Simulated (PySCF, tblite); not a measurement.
# C₂F₄O: geometry, infrared bands, NMR shifts and spin-spin couplings

Wanted: the infrared bands, NMR shifts and spin-spin couplings of C₂F₄O (`O=C(F)C(F)(F)F`), by calculation.

Programs: tblite 0.8.0 and PySCF 2.14.0, with density-fitted response routines of our own. Each step states its level of theory. These are calculated values for one molecule in the gas phase, unless marked as measured. Atoms count from 0, in the outputs and in this text.

### 1 Starting geometry

7 atoms, charge 0, multiplicity 1; geometry from: force field or distance geometry start.

Bonds of the start (Å): O0–C1 1.21, C1–F2 1.38, C1–C3 1.48, C3–F4 1.41, C3–F5 1.39, C3–F6 1.38.

### 2 Geometry optimisation with GFN2-xTB

What the job is given:

```
{"job": {"kind": "relax", "xc": "GFN2-xTB", "basis": "xTB"}, "charge": 0, "multiplicity": 1}
O      1.136600     1.232600    -0.724200
C      0.810900     0.159700    -0.271400
F      1.714200    -0.870500    -0.080700
C     -0.596200    -0.072500     0.124200
F     -0.556300    -0.373500     1.498200
F     -1.177300    -1.157000    -0.529900
F     -1.328600     1.086000    -0.043300
```

Command:

```sh
$ OMP_NUM_THREADS=1 python probes_run.py task.json out
```

The driver reads the jobs from task.json and runs them one after another.

**Question.** This job is followed by: GFN2-xTB harmonic vibrations, gas phase; GIAO PBE0/pcSseg-1 NMR shielding, non-relativistic, gas phase; B3LYP/pcJ-1 indirect spin-spin coupling, non-relativistic, gas phase. What will the session give for the following? strongest single infrared mode (GFN2-xTB); zero-point energy (GFN2-xTB); ¹³C shifts against TMS (PBE0/pcSseg-1); ¹⁷O shifts against H2O (PBE0/pcSseg-1); ¹⁹F shifts against CFCl3 (PBE0/pcSseg-1, means over atoms taken as alike); surface potential, 1st and 99th percentile; largest coupling of the table (B3LYP/pcJ-1).

**Answer**, as computed:

| quantity | value |
| --- | --- |
| strongest single infrared mode (GFN2-xTB) | 1903 cm⁻¹, 344 km/mol |
| zero-point energy (GFN2-xTB) | 15.0 kcal/mol |
| ¹³C shifts against TMS (PBE0/pcSseg-1) | 156.4, 123.3 ppm |
| ¹⁷O shifts against H2O (PBE0/pcSseg-1) | 459.8 ppm |
| ¹⁹F shifts against CFCl3 (PBE0/pcSseg-1, means over atoms taken as alike) | 26.0, -86.5 ppm |
| measured, and computed on the same scale | F4 δ -76.0, -86.5; F2 δ 15.0, 26.0 ppm |
| surface potential, 1st and 99th percentile | -0.77 V and 2.12 V |
| largest coupling of the table (B3LYP/pcJ-1) | ¹J(C,F) C1–F2, -455.3 Hz |

Relaxing lowered the energy by 0.508 eV in 18 steps; the close pair that moved most is C1–C3, from 1.480 to 1.556 Å. No mode is imaginary among the 15: a minimum at this level. The strongest single mode, at 1903 cm⁻¹, moves mainly C1 and O0. Unscaled tight-binding wavenumbers are off by several per cent, some by more. Its intensities can rank the bands wrongly. At PBE0/pcSseg-1: The largest span, 662 ppm, is at O0, where the paramagnetic term is -522 ppm. 2 measured ¹⁹F shifts can be compared: mean absolute error 10.8 ppm, mean signed error +0.2 ppm. Vibration, temperature and solvent are missing from the calculation, so part of the miss against the measured shifts is not the functional's. By nearest atom (PBE0/pcSseg-1), the HOMO sits on O0 66 %; F2 10 % and the LUMO on C1 46 %; O0 30 %. In the run at B3LYP/pcJ-1, the largest coupling of the table is C1–F2, -455.3 Hz, of which the Fermi-contact term gives -403.6 Hz. Density functionals describe couplings to fluorine poorly, F–F couplings above all, so those rows are rough.

**Sources of the measured values.**

Wikipedia, Fluorine-19 nuclear magnetic resonance spectroscopy reports: ¹⁹F shift of F4, F5, F6 against CFCl3 (phase not stated) -76 ppm.

E. Pretsch, P. Bühlmann, M. Badertscher, Structure Determination of Organic Compounds, 4th ed., Springer 2009 reports, for a solution: ¹⁹F shift of F2 against CFCl3 15 ppm.

Wall times with 7 atoms in the input, where recorded: PBE0/pcSseg-1 NMR shielding, 13 s; B3LYP/pcJ-1 indirect spin-spin coupling, 28 s. They ran on one thread (processor not recorded). The times give a sense of scale, and aren't a controlled comparison.
